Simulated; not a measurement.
# BClH₆Si₂: single points with varied inputs

How do the results and run time of BClH₆Si₂ respond when the settings are drawn wide?

Program: an electronic-structure code, Gaussian basis. Level of theory: the settings change from run to run. These are calculated values, not measurements.

**1. The relaxed structure**

The structure was relaxed beforehand with PBE0-D4 in a triple-zeta def2 set.

10 atoms, charge 0, spin multiplicity 1.

Atoms are counted from 1 here; the program's logs count them from 0.

Bond lengths: B1–Si2 1.990 Å, B1–H5 1.193 Å, B1–H6 1.197 Å, Si2–Si3 2.353 Å, Si2–Cl4 2.073 Å, Si2–H7 1.489 Å, Si3–H8 1.486 Å, Si3–H9 1.486 Å, Si3–H10 1.488 Å. Angles: Si2–B1–H5 123.0°, Si2–B1–H6 118.3°, H5–B1–H6 118.6°, B1–Si2–Si3 107.4°, B1–Si2–Cl4 114.0°, B1–Si2–H7 112.2°, Si3–Si2–Cl4 107.5°, Si3–Si2–H7 108.3°, Cl4–Si2–H7 107.1°, Si2–Si3–H8 110.0°, Si2–Si3–H9 109.3°, Si2–Si3–H10 109.7°, H8–Si3–H9 109.3°, H8–Si3–H10 109.1°, H9–Si3–H10 109.5°.

**2. r2SCAN50/def2-TZVP**

Options: charge -1, multiplicity 2, density fitting with def2-universal-jkfit.

Input file in.yaml:

```yaml
crystal:
  periodic: [false, false, false]
  atoms:
    - {symbol: B, position_ang: [-1.141282, 1.447066, -0.624407]}
    - {symbol: Si, position_ang: [0.017941, -0.143611, -0.915971]}
    - {symbol: Si, position_ang: [0.855791, -0.799980, 1.182101]}
    - {symbol: Cl, position_ang: [-0.973122, -1.772140, -1.729525]}
    - {symbol: H, position_ang: [-2.333267, 1.394210, -0.644476]}
    - {symbol: H, position_ang: [-0.618493, 2.485169, -0.340003]}
    - {symbol: H, position_ang: [1.171312, 0.157645, -1.807666]}
    - {symbol: H, position_ang: [-0.268972, -1.091098, 2.109162]}
    - {symbol: H, position_ang: [1.686293, -2.021606, 1.019191]}
    - {symbol: H, position_ang: [1.686898, 0.293145, 1.754492]}
basis:
  gaussian: {orbitals: def2-TZVP, fitting: {mean_field: def2-universal-jkfit}}
total_charge: -1
magnetization: {spin_polarized: true, initial_magnetization: 1}
hamiltonian: {xc: {name: r2SCAN50}}
```

Launch:

```sh
dft run in.yaml --threads 2 --pin off --events-out ev --progress --plain --max-ram 4352MiB
```

The log of the run:

```text
Functional definition: r2SCAN50
  name "r2SCAN50"
  cite "Bursch, Neugebauer, Ehlert & Grimme, J. Chem. Phys. 156, 134105 (2022) doi:10.1063/5.0086040"
  cite "Furness, Kaplan, Ning, Perdew & Sun, J. Phys. Chem. Lett. 11, 8208 (2020) doi:10.1021/acs.jpclett.0c02405"
  cite "Furness, Kaplan, Ning, Perdew & Sun, J. Phys. Chem. Lett. 11, 9248 (2020) doi:10.1021/acs.jpclett.0c03077"
  parent r2scan
  parameter a = 0.5
  parameter k0 = 0.174
  parameter k1 = 0.065
  parameter a1 = 4.9479
  exchange = (1 - a)*r2scan_x(k0 = k0, k1 = k1, a1 = a1) + a*exact_x
  correlation = r2scan_c
567 factors; integrals over basis functions are off by at most 6.2e-1 eV
mean field evaluation 1: about -29048.6409 eV, gradient 1.8e1 eV
mean field evaluation 2: about -29049.6614 eV, gradient 1.4e1 eV
mean field evaluation 4: about -29051.0745 eV, gradient 5.2e-1 eV
mean field evaluation 8: about -29051.0749 eV, gradient 2.2e-2 eV
mean field evaluation 16: about -29051.0749 eV, gradient 6.8e-5 eV
mean field -29051.07490325 eV, -1067.6073111685 hartree, gradient 6.8e-5 eV, S^2 0.757243; 0 other end points of the search recorded, 0 dependent functions left out
reference -29051.07491397 eV, -1067.6073115627 hartree; 29, 28 occupied and 149, 150 virtual orbitals, 567 factors
Total energy: -29051.07491397 eV, -1067.6073115627 hartree
```

It took 9.5 s on 2 threads of Arm Neoverse V2, shared host.

⟨S²⟩ 0.757.

**3. CAM-B3LYP/def2-TZVP**

This run has D4 dispersion.

in.yaml: that of step 2 with these lines changed.

```diff
@@ -14,5 +14,4 @@
 basis:
-  gaussian: {orbitals: def2-TZVP, fitting: {mean_field: def2-universal-jkfit}}
-total_charge: -1
-magnetization: {spin_polarized: true, initial_magnetization: 1}
-hamiltonian: {xc: {name: r2SCAN50}}
+  gaussian: {orbitals: def2-TZVP}
+hamiltonian: {xc: {name: CAM-B3LYP}, dispersion: d4}
+output: {forces: true}
```

The command is unchanged.

The log of the run:

```text
Functional definition: CAM-B3LYP
  name "CAM-B3LYP"
  cite "Yanai, Tew & Handy, Chem. Phys. Lett. 393, 51 (2004) doi:10.1016/j.cplett.2004.06.011"
  cite "Iikura, Tsuneda, Yanai & Hirao, J. Chem. Phys. 115, 3540 (2001) doi:10.1063/1.1383587"
  cite "Becke, Phys. Rev. A 38, 3098 (1988) doi:10.1103/PhysRevA.38.3098"
  cite "Lee, Yang & Parr, Phys. Rev. B 37, 785 (1988) doi:10.1103/PhysRevB.37.785"
  cite "Vosko, Wilk & Nusair, Can. J. Phys. 58, 1200 (1980) doi:10.1139/p80-159"
  parameter alpha = 0.19
  parameter beta = 0.46
  parameter omega = 0.33/bohr
  parameter ac = 0.81
  # Exact exchange under (alpha + beta erf(omega r))/r, Becke's under what is left of 1/r.
  exchange = (1 - alpha - beta)*b88_x + beta*b88_x_sr(omega) + alpha*exact_x + beta*exact_x_lr(omega)
  correlation = (1 - ac)*vwn5_c + ac*lyp_c
1218 factors; their error is unknown
348 factors; integrals over basis functions are off by at most 2.1e-5 eV
mean field evaluation 1: about -29052.3354 eV, gradient 1.6e1 eV
mean field evaluation 2: about -29052.9733 eV, gradient 9.3e0 eV
mean field evaluation 4: about -29053.1857 eV, gradient 6.3e-1 eV
mean field evaluation 8: about -29053.2576 eV, gradient 1.6e-1 eV
mean field evaluation 16: about -29053.2576 eV, gradient 2.5e-5 eV
mean field -29053.25761643 eV, -1067.6875243986 hartree, gradient 2.5e-5 eV, S^2 0.000000; 0 other end points of the search recorded, 0 dependent functions left out
the calculation of the forces begins
reference -29053.25777080 eV, -1067.6875300716 hartree; 28, 28 occupied and 150, 150 virtual orbitals, 1218 factors
Total energy: -29053.47667929 eV, -1067.6955748100 hartree
Atom 0 at    -1.141282     1.447066    -0.624407 Å, force    -0.051701     0.059551    -0.014321 eV/Å
Atom 1 at     0.017941    -0.143611    -0.915971 Å, force     0.167908     0.070652     0.048099 eV/Å
Atom 2 at     0.855791    -0.799980     1.182101 Å, force     0.032943    -0.040226     0.039201 eV/Å
Atom 3 at    -0.973122    -1.772140    -1.729525 Å, force    -0.031854    -0.019267    -0.026377 eV/Å
Atom 4 at    -2.333267     1.394210    -0.644476 Å, force     0.123917     0.017414     0.002953 eV/Å
Atom 5 at    -0.618493     2.485169    -0.340003 Å, force    -0.066463    -0.107556    -0.028683 eV/Å
Atom 6 at     1.171312     0.157645    -1.807666 Å, force    -0.129645    -0.021185     0.071100 eV/Å
Atom 7 at    -0.268972    -1.091098     2.109162 Å, force     0.105915     0.026816    -0.075987 eV/Å
Atom 8 at     1.686293    -2.021606     1.019191 Å, force    -0.076126     0.116723     0.029184 eV/Å
Atom 9 at     1.686898     0.293145     1.754492 Å, force    -0.074894    -0.102921    -0.045169 eV/Å
Dipole moment:     0.103858     0.261364     0.125385 e Å
```

It took 4.8 s on 2 threads of Arm Neoverse V2, shared host.

Largest force 0.188 eV/Å, dipole 1.48 D.

**4. r2SCAN/aug-pcseg-2**

This run has finite nuclei, D3(BJ) dispersion, relativity set to none.

in.yaml: that of step 3 with these lines changed.

```diff
@@ -14,4 +14,4 @@
 basis:
-  gaussian: {orbitals: def2-TZVP}
-hamiltonian: {xc: {name: CAM-B3LYP}, dispersion: d4}
+  gaussian: {orbitals: aug-pcseg-2, nuclear_model: gaussian}
+hamiltonian: {xc: {name: r2SCAN}, dispersion: d3bj, pseudopotentials: {relativity: none}}
 output: {forces: true}
```

Same command.

The log of the run:

```text
Warning: the engine holds no damping parameters fitted to this dispersion correction and functional, so the run takes those fitted to r2scan beside the three-body term, which d3bj leaves out (hamiltonian.dispersion, under Limitations)
Functional definition: r2SCAN
  name "r2SCAN"
  cite "Furness, Kaplan, Ning, Perdew & Sun, J. Phys. Chem. Lett. 11, 8208 (2020) doi:10.1021/acs.jpclett.0c02405"
  cite "Furness, Kaplan, Ning, Perdew & Sun, J. Phys. Chem. Lett. 11, 9248 (2020) doi:10.1021/acs.jpclett.0c03077"
  parent r2scan
  parameter k0 = 0.174
  parameter k1 = 0.065
  parameter a1 = 4.9479
  exchange = r2scan_x(k0 = k0, k1 = k1, a1 = a1)
  correlation = r2scan_c
1553 factors; their error is unknown
mean field evaluation 1: about -29048.3300 eV, gradient 2.7e1 eV
mean field evaluation 2: about -29048.6882 eV, gradient 2.5e1 eV
mean field evaluation 4: about -29050.8624 eV, gradient 1.6e0 eV
mean field evaluation 8: about -29050.8675 eV, gradient 1.4e-1 eV
mean field evaluation 16: about -29050.8293 eV, gradient 2.2e-4 eV
mean field -29050.82933265 eV, -1067.5982866156 hartree, gradient 2.0e-5 eV, S^2 0.000000; 0 other end points of the search recorded, 0 dependent functions left out
the calculation of the forces begins
reference -29050.82935972 eV, -1067.5982876105 hartree; 28, 28 occupied and 306, 306 virtual orbitals, 1553 factors
Total energy: -29050.90241408 eV, -1067.6009723085 hartree
Atom 0 at    -1.141282     1.447066    -0.624407 Å, force     0.014952     0.012496     0.015200 eV/Å
Atom 1 at     0.017941    -0.143611    -0.915971 Å, force    -0.019788     0.100668    -0.032386 eV/Å
Atom 2 at     0.855791    -0.799980     1.182101 Å, force     0.025819     0.007235     0.063587 eV/Å
Atom 3 at    -0.973122    -1.772140    -1.729525 Å, force    -0.034391    -0.079044    -0.033362 eV/Å
Atom 4 at    -2.333267     1.394210    -0.644476 Å, force     0.044524    -0.000339     0.003833 eV/Å
Atom 5 at    -0.618493     2.485169    -0.340003 Å, force    -0.019995    -0.039077    -0.006832 eV/Å
Atom 6 at     1.171312     0.157645    -1.807666 Å, force     0.000564    -0.001405     0.021595 eV/Å
Atom 7 at    -0.268972    -1.091098     2.109162 Å, force     0.025022     0.004228    -0.021765 eV/Å
Atom 8 at     1.686293    -2.021606     1.019191 Å, force    -0.019701     0.020867     0.000438 eV/Å
Atom 9 at     1.686898     0.293145     1.754492 Å, force    -0.017007    -0.025630    -0.010310 eV/Å
Dipole moment:     0.119693     0.234760     0.139077 e Å
```

It took 14 s on 2 threads of Arm Neoverse V2, shared host; peak memory 0.6 GiB.

Largest force 0.108 eV/Å, dipole 1.43 D.

**5. wB97X-V/STO-3G**

Set apart from the defaults: relativity set to scalar.

in.yaml: that of step 4 with these lines changed.

```diff
@@ -14,4 +14,4 @@
 basis:
-  gaussian: {orbitals: aug-pcseg-2, nuclear_model: gaussian}
-hamiltonian: {xc: {name: r2SCAN}, dispersion: d3bj, pseudopotentials: {relativity: none}}
+  gaussian: {orbitals: STO-3G}
+hamiltonian: {xc: {name: wB97X-V}, pseudopotentials: {relativity: scalar}}
 output: {forces: true}
```

The command is unchanged.

The log of the run:

```text
Functional definition: wB97X-V
  name "wB97X-V"
  cite "Mardirossian & Head-Gordon, Phys. Chem. Chem. Phys. 16, 9904 (2014) doi:10.1039/C3CP54374A"
  cite "Becke, J. Chem. Phys. 107, 8554 (1997) doi:10.1063/1.475007"
  cite "Vydrov & Van Voorhis, J. Chem. Phys. 133, 244103 (2010) doi:10.1063/1.3521275"
  parameter omega = 0.3/bohr
  parameter cx = 0.167
  parameter cx1 = 0.603
  parameter cx2 = 1.194
  parameter css0 = 0.556
  parameter css1 = -0.257
  parameter cos0 = 1.219
  parameter cos1 = -1.850
  parameter b = 6.0
  parameter c = 0.01
  exchange = spin_sum(e_x_unif_sr(omega)*poly(b97_u_x, 1 - cx, cx1, cx2)) + cx*exact_x_sr(omega) + exact_x_lr(omega)
  correlation = spin_sum(e_c_pw_same_spin*poly(b97_u_same, css0, css1))
      + integral(e_c_pw_opposite_spin*poly(b97_u_opposite, cos0, cos1)) + vv10(b, c)
430 factors; integrals over basis functions are off by at most 4.7e-5 eV
193 factors; integrals over basis functions are off by at most 3.6e-6 eV
mean field evaluation 1: about -28774.4000 eV, gradient 2.0e1 eV
mean field evaluation 2: about -28776.1540 eV, gradient 6.3e0 eV
mean field evaluation 4: about -28776.3029 eV, gradient 1.5e-1 eV
mean field evaluation 8: about -28776.2534 eV, gradient 3.3e-3 eV
mean field -28776.25343638 eV, -1057.5078085418 hartree, gradient 2.8e-5 eV, S^2 0.000000; 0 other end points of the search recorded, 0 dependent functions left out
the calculation of the forces begins
reference -28776.25343506 eV, -1057.5078084934 hartree; 28, 28 occupied and 10, 10 virtual orbitals, 430 factors
Total energy: -28776.25343506 eV, -1057.5078084934 hartree
Relativity: scalar
Atom 0 at    -1.141282     1.447066    -0.624407 Å, force     0.074223    -0.099566    -0.099002 eV/Å
Atom 1 at     0.017941    -0.143611    -0.915971 Å, force     1.469080     1.058355     1.515112 eV/Å
Atom 2 at     0.855791    -0.799980     1.182101 Å, force    -0.156576     0.026832    -0.419966 eV/Å
Atom 3 at    -0.973122    -1.772140    -1.729525 Å, force    -0.419112    -0.537744    -0.403354 eV/Å
Atom 4 at    -2.333267     1.394210    -0.644476 Å, force     0.628787     0.038960     0.007980 eV/Å
Atom 5 at    -0.618493     2.485169    -0.340003 Å, force    -0.322851    -0.582535    -0.167345 eV/Å
Atom 6 at     1.171312     0.157645    -1.807666 Å, force    -0.905076    -0.231907     0.513135 eV/Å
Atom 7 at    -0.268972    -1.091098     2.109162 Å, force     0.883001     0.232289    -0.685220 eV/Å
Atom 8 at     1.686293    -2.021606     1.019191 Å, force    -0.608538     0.943144     0.184358 eV/Å
Atom 9 at     1.686898     0.293145     1.754492 Å, force    -0.642938    -0.847827    -0.445697 eV/Å
Dipole moment:     0.284513     0.462239     0.284372 e Å
```

Run time: 3.7 s. Hardware: 2 threads of Arm Neoverse V2, shared host.

Largest force 2.361 eV/Å, dipole 2.94 D.

**6. HSE06/aug-cc-pVTZ**

Options: atoms shaken by 0.15 Å, finite nuclei, relativity set to scalar.

Input file in.yaml:

```yaml
crystal:
  periodic: [false, false, false]
  atoms:
    - {symbol: B, position_ang: [-1.206441, 1.523510, -0.257491]}
    - {symbol: Si, position_ang: [-0.079228, -0.165326, -1.183753]}
    - {symbol: Si, position_ang: [0.848427, -0.867661, 1.156442]}
    - {symbol: Cl, position_ang: [-0.877672, -1.724916, -1.675499]}
    - {symbol: H, position_ang: [-2.296543, 1.570899, -0.371466]}
    - {symbol: H, position_ang: [-0.488191, 2.472073, -0.385323]}
    - {symbol: H, position_ang: [1.314142, 0.026128, -1.713885]}
    - {symbol: H, position_ang: [-0.154995, -1.358792, 2.346247]}
    - {symbol: H, position_ang: [1.528218, -2.318044, 0.914852]}
    - {symbol: H, position_ang: [1.723016, 0.301173, 1.710654]}
basis:
  gaussian: {orbitals: aug-cc-pVTZ, nuclear_model: gaussian}
hamiltonian: {xc: {name: HSE06}, pseudopotentials: {relativity: scalar}}
output: {forces: true}
```

Launched as before.

The log of the run:

```text
Functional definition: HSE06
  name "HSE06"
  cite "Heyd, Scuseria & Ernzerhof, J. Chem. Phys. 118, 8207 (2003) doi:10.1063/1.1564060"
  cite "Krukau, Vydrov, Izmaylov & Scuseria, J. Chem. Phys. 125, 224106 (2006) doi:10.1063/1.2404663"
  cite "Heyd & Scuseria, J. Chem. Phys. 120, 7274 (2004) doi:10.1063/1.1668634"
  cite "Ernzerhof & Perdew, J. Chem. Phys. 109, 3313 (1998) doi:10.1063/1.476928"
  cite "Perdew, Burke & Ernzerhof, Phys. Rev. Lett. 77, 3865 (1996) doi:10.1103/PhysRevLett.77.3865"
  parent pbe
  parameter a = 0.25
  parameter omega = 0.11/bohr
  # The whole range is PBE's own exchange, as in plane waves. The composition of these papers is wPBEh.
  exchange = pbe_x - a*pbe_x_sr(omega) + a*exact_x_sr(omega)
  correlation = pbe_c
1703 factors; their error is unknown
150 factors; integrals over basis functions are off by at most 1.5e-6 eV
mean field evaluation 1: about -29099.1104 eV, gradient 2.7e1 eV
mean field evaluation 2: about -29099.1401 eV, gradient 2.5e1 eV
mean field evaluation 4: about -29101.7178 eV, gradient 1.6e0 eV
mean field evaluation 8: about -29101.7277 eV, gradient 2.7e-2 eV
mean field evaluation 16: about -29101.8238 eV, gradient 6.8e-5 eV
mean field -29101.82383584 eV, -1069.4723000425 hartree, gradient 2.9e-5 eV, S^2 0.000000; 0 other end points of the search recorded, 0 dependent functions left out
the calculation of the forces begins
reference -29101.82392424 eV, -1069.4723032912 hartree; 28, 28 occupied and 306, 306 virtual orbitals, 1703 factors
Total energy: -29101.82392424 eV, -1069.4723032912 hartree
Relativity: scalar
Atom 0 at    -1.206441     1.523510    -0.257491 Å, force     4.246038    -1.350996    -3.414941 eV/Å
Atom 1 at    -0.079228    -0.165326    -1.183753 Å, force     2.737527     7.141602     5.377014 eV/Å
Atom 2 at     0.848427    -0.867661     1.156442 Å, force    -0.495581    -0.924226     0.549631 eV/Å
Atom 3 at    -0.877672    -1.724916    -1.675499 Å, force    -3.420873    -6.389435    -2.601972 eV/Å
Atom 4 at    -2.296543     1.570899    -0.371466 Å, force    -2.923234    -0.143267     0.749476 eV/Å
Atom 5 at    -0.488191     2.472073    -0.385323 Å, force    -0.028982     0.033667     1.035976 eV/Å
Atom 6 at     1.314142     0.026128    -1.713885 Å, force    -0.411622     0.139912    -0.229585 eV/Å
Atom 7 at    -0.154995    -1.358792     2.346247 Å, force     0.857275     0.877639    -1.335831 eV/Å
Atom 8 at     1.528218    -2.318044     0.914852 Å, force    -0.244886     1.682704     0.123942 eV/Å
Atom 9 at     1.723016     0.301173     1.710654 Å, force    -0.315663    -1.067600    -0.253709 eV/Å
Dipole moment:    -0.113404     0.160825    -0.213620 e Å
```

Wall time 18 s (2 threads of Arm Neoverse V2, shared host); peak memory 1.5 GiB.

Largest force 9.349 eV/Å, dipole 1.40 D.

**7. wB97X-V/cc-pVDZ**

Input file in.yaml:

```yaml
crystal:
  periodic: [false, false, false]
  atoms:
    - {symbol: B, position_ang: [-1.141282, 1.447066, -0.624407]}
    - {symbol: Si, position_ang: [0.017941, -0.143611, -0.915971]}
    - {symbol: Si, position_ang: [0.855791, -0.799980, 1.182101]}
    - {symbol: Cl, position_ang: [-0.973122, -1.772140, -1.729525]}
    - {symbol: H, position_ang: [-2.333267, 1.394210, -0.644476]}
    - {symbol: H, position_ang: [-0.618493, 2.485169, -0.340003]}
    - {symbol: H, position_ang: [1.171312, 0.157645, -1.807666]}
    - {symbol: H, position_ang: [-0.268972, -1.091098, 2.109162]}
    - {symbol: H, position_ang: [1.686293, -2.021606, 1.019191]}
    - {symbol: H, position_ang: [1.686898, 0.293145, 1.754492]}
basis:
  gaussian: {orbitals: cc-pVDZ}
hamiltonian: {xc: {name: wB97X-V}}
output: {forces: true}
```

Same command.

The log of the run:

```text
Functional definition: wB97X-V
  name "wB97X-V"
  cite "Mardirossian & Head-Gordon, Phys. Chem. Chem. Phys. 16, 9904 (2014) doi:10.1039/C3CP54374A"
  cite "Becke, J. Chem. Phys. 107, 8554 (1997) doi:10.1063/1.475007"
  cite "Vydrov & Van Voorhis, J. Chem. Phys. 133, 244103 (2010) doi:10.1063/1.3521275"
  parameter omega = 0.3/bohr
  parameter cx = 0.167
  parameter cx1 = 0.603
  parameter cx2 = 1.194
  parameter css0 = 0.556
  parameter css1 = -0.257
  parameter cos0 = 1.219
  parameter cos1 = -1.850
  parameter b = 6.0
  parameter c = 0.01
  exchange = spin_sum(e_x_unif_sr(omega)*poly(b97_u_x, 1 - cx, cx1, cx2)) + cx*exact_x_sr(omega) + exact_x_lr(omega)
  correlation = spin_sum(e_c_pw_same_spin*poly(b97_u_same, css0, css1))
      + integral(e_c_pw_opposite_spin*poly(b97_u_opposite, cos0, cos1)) + vv10(b, c)
949 factors; integrals over basis functions are off by at most 1.1e-3 eV
333 factors; integrals over basis functions are off by at most 1.1e-5 eV
mean field evaluation 1: about -29046.6817 eV, gradient 1.3e1 eV
mean field evaluation 2: about -29047.2797 eV, gradient 6.6e0 eV
mean field evaluation 4: about -29047.4265 eV, gradient 2.5e-1 eV
mean field evaluation 8: about -29047.5353 eV, gradient 4.0e-2 eV
mean field evaluation 16: about -29047.5353 eV, gradient 1.0e-4 eV
mean field -29047.53531620 eV, -1067.4772337437 hartree, gradient 2.9e-5 eV, S^2 0.000000; 0 other end points of the search recorded, 0 dependent functions left out
the calculation of the forces begins
reference -29047.53531420 eV, -1067.4772336702 hartree; 28, 28 occupied and 70, 70 virtual orbitals, 949 factors
Total energy: -29047.53531420 eV, -1067.4772336702 hartree
Atom 0 at    -1.141282     1.447066    -0.624407 Å, force     0.015903    -0.068184    -0.050746 eV/Å
Atom 1 at     0.017941    -0.143611    -0.915971 Å, force     0.300897     0.259936     0.268043 eV/Å
Atom 2 at     0.855791    -0.799980     1.182101 Å, force    -0.027730    -0.000575    -0.112383 eV/Å
Atom 3 at    -0.973122    -1.772140    -1.729525 Å, force    -0.285649    -0.440299    -0.223474 eV/Å
Atom 4 at    -2.333267     1.394210    -0.644476 Å, force    -0.325048    -0.013935    -0.012344 eV/Å
Atom 5 at    -0.618493     2.485169    -0.340003 Å, force     0.140989     0.273382     0.074122 eV/Å
Atom 6 at     1.171312     0.157645    -1.807666 Å, force     0.122543     0.033095    -0.119809 eV/Å
Atom 7 at    -0.268972    -1.091098     2.109162 Å, force    -0.150880    -0.034624     0.121529 eV/Å
Atom 8 at     1.686293    -2.021606     1.019191 Å, force     0.105143    -0.152229    -0.016994 eV/Å
Atom 9 at     1.686898     0.293145     1.754492 Å, force     0.103832     0.143433     0.072057 eV/Å
Dipole moment:     0.109684     0.294111     0.143287 e Å
```

Wall time 8.5 s (2 threads of Arm Neoverse V2, shared host).

Largest force 0.570 eV/Å, dipole 1.66 D.

(Part 1 of 2 ends here.)
